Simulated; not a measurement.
# AlCr3N4: a trial structure relaxed, part 2 of 2

Aim: relax a trial structure of AlCr3N4 and see where it ends.

DFT PBE, scalar-relativistic, plane waves, PAW.

## (4) Full relaxation

The end of the coarse run is made exact in the group found at a tolerance of 0.06 Å and reduced to its primitive cell.

The input, input.yaml:

```yaml
crystal:
  lattice:
    - [4.3988868666, 0.0, 0.0]
    - [0.0, 4.3988868666, 0.0]
    - [0.0, 0.0, 4.3988868666]
  atoms:
    - { symbol: Al, position: [0.0, 0.0, 0.0] }
    - { symbol: Cr, position: [0.5, 0.0, 0.5], spin: 1.62 }
    - { symbol: Cr, position: [0.5, 0.5, 0.0], spin: 1.62 }
    - { symbol: Cr, position: [0.0, 0.5, 0.5], spin: 1.62 }
    - { symbol: "N", position: [0.7524317863, 0.2475682137, 0.2475682137] }
    - { symbol: "N", position: [0.7524317863, 0.7524317863, 0.7524317863] }
    - { symbol: "N", position: [0.2475682137, 0.2475682137, 0.7524317863] }
    - { symbol: "N", position: [0.2475682137, 0.7524317863, 0.2475682137] }
basis:
  ecutwfc: 420
kpoints:
  mp_grid: { grid: [8, 8, 8] }
hamiltonian:
  xc: pbe
scf:
  occupations: { method: gaussian, width: 0.1 }
output:
  forces: true
  stress: true
  eigenvalues: true
  populations: true
magnetization:
  spin_polarized: true
relax:
  adjacent_minimum: "off"
  f_tol: 0.01
  max_steps: 80
  cell: { stress_tol: 0.05 }
```

Started as:

```
dft run input.yaml --threads 1 --pin off --max-ram 2560MiB --backend cpu --events-out ev --progress --plain --runs-dir out
```

Standard output, shortened:

```text
Warning: RAYON_NUM_THREADS=1 ignored (pool sized by the plan → 1); use --threads N
[...]
Pseudopotentials: kind: paw
Pseudopotential: Al, paw, valence charge 3, recommended cutoff 420 eV (normal), Al.paw
Pseudopotential: Cr, paw, valence charge 14, recommended cutoff 420 eV (normal), Cr.paw
Pseudopotential: N, paw, valence charge 5, recommended cutoff 420 eV (normal), N.paw
Functional definition: PBE
[...]
Crystal: 8 atoms, lattice volume = 85.119 Å³
Basis set: ecut = 420 eV, 1743 PW (Γ), exchange–correlation on 60×60×60 points (8 copies of the dense FFT grid, shifted against one another)
Bands: 43, of which v1, the nominal top of the filled ones, is band 33 counted from 1 (32 counted from 0)
Symmetry: 24 space group operations
Space group: P-43m (ITA 215), of the structure as read, at distance tolerance 4.4e-5 Å
Magnetic group: BNS 215.70 (UNI 1572), of the structure as read, at distance tolerance 4.4e-5 Å
[...]
  cell:  # Å, volume = 85.1194 Å³
    - [4.3988868666, 0.0, 0.0]
    - [0.0, 4.3988868666, 0.0]
    - [0.0, 0.0, 4.3988868666]
  atoms:
    - { symbol: Al, position: [0.0, 0.0, 0.0] }
    - { symbol: Cr, position: [0.5, 0.0, 0.5] }
    - { symbol: Cr, position: [0.5, 0.5, 0.0] }
    - { symbol: Cr, position: [0.0, 0.5, 0.5] }
    - { symbol: N, position: [0.7524317863, 0.2475682137, 0.2475682137] }
    - { symbol: N, position: [0.7524317863, 0.7524317863, 0.7524317863] }
    - { symbol: N, position: [0.2475682137, 0.2475682137, 0.7524317863] }
    - { symbol: N, position: [0.2475682137, 0.7524317863, 0.2475682137] }
--- Löwdin populations: 8 sites ---
  site symbol       q [e]    m [muB]
     0     Al      2.1869     0.0587
     1     Cr     13.1300     1.8971
     2     Cr     13.1300     1.8971
     3     Cr     13.1300     1.8971
     4      N      5.7683    -0.0761
     5      N      5.7683    -0.0761
     6      N      5.7683    -0.0761
     7      N      5.7683    -0.0761
  spilling = 0.005380 (of n_electrons = 65.000000)
```

Wall time 72 s (1 thread of Intel Xeon at 2.70GHz, shared host); peak memory 0.5 GiB.

The steps of the relaxation:

```
step  E - E(step 1) (eV/cell)  largest force component (eV/Å)  pressure (GPa)  volume (Å³)
   1                   0.0000                          0.0040           -0.04        85.12
   2                   0.0000                          0.0040           -0.04        85.12
```

Step 1 is the start. Step 2 repeats the geometry before it on a plane-wave basis chosen anew for that cell, so its energy need not be comparable with the rows above.

|  | before | after | change |
| --- | --- | --- | --- |
| a (Å) | 4.399 | 4.399 | 0.0 % |
| b (Å) | 4.399 | 4.399 | 0.0 % |
| c (Å) | 4.399 | 4.399 | 0.0 % |
| volume (Å³/atom) | 10.64 | 10.64 | 0.0 % |
| shortest distance (Å) | 1.886 | 1.886 | 0.0 % |
| space group (0.01 Å) | P-43m | P-43m | same |

The run keeps the 24 symmetry operations of the start, so it could not have lowered the symmetry.

By site:

```csv
atom,moment in the atom's sphere (μB),Löwdin electrons
Al1,0.02,2.19
Cr2,1.51,13.13
Cr3,1.51,13.13
Cr4,1.51,13.13
N5,-0.05,5.77
N6,-0.05,5.77
N7,-0.05,5.77
N8,-0.05,5.77
```

The Löwdin counts miss 0.35 of the 65 electrons, which the atomic orbitals do not span, so they are no charges.

## (5) Summary of results

This closing draws on all 2 parts. Changes of volume or cell count from the first structure of part 1.

```
                                                              quantity                                                                      value
                                symmetry at the end (tolerance 0.05 Å)                                                space group P-43m (No. 215)
                                                     conventional cell  a = 4.399 Å, b = 4.399 Å, c = 4.399 Å, α = 90.00°, β = 90.00°, γ = 90.00°
                                                                volume                                                              10.64 Å³/atom
energy over the elements (uncorrected; H, N, O, F and Cl as molecules)                                                              -0.56 eV/atom
                                                       gap on the mesh                                                               none (metal)
                                                          total moment                                                               5.47 μB/cell
```

The space group P-43m (No. 215) is kept, and the volume per atom shrinks by 7.2 % from the first guess. It lies below the elements, which doesn't yet make it stable: competing phases were not computed in this session. No finished test with a distortion of lower symmetry is shown, so the end may be a saddle point. Other magnetic orders were not searched.
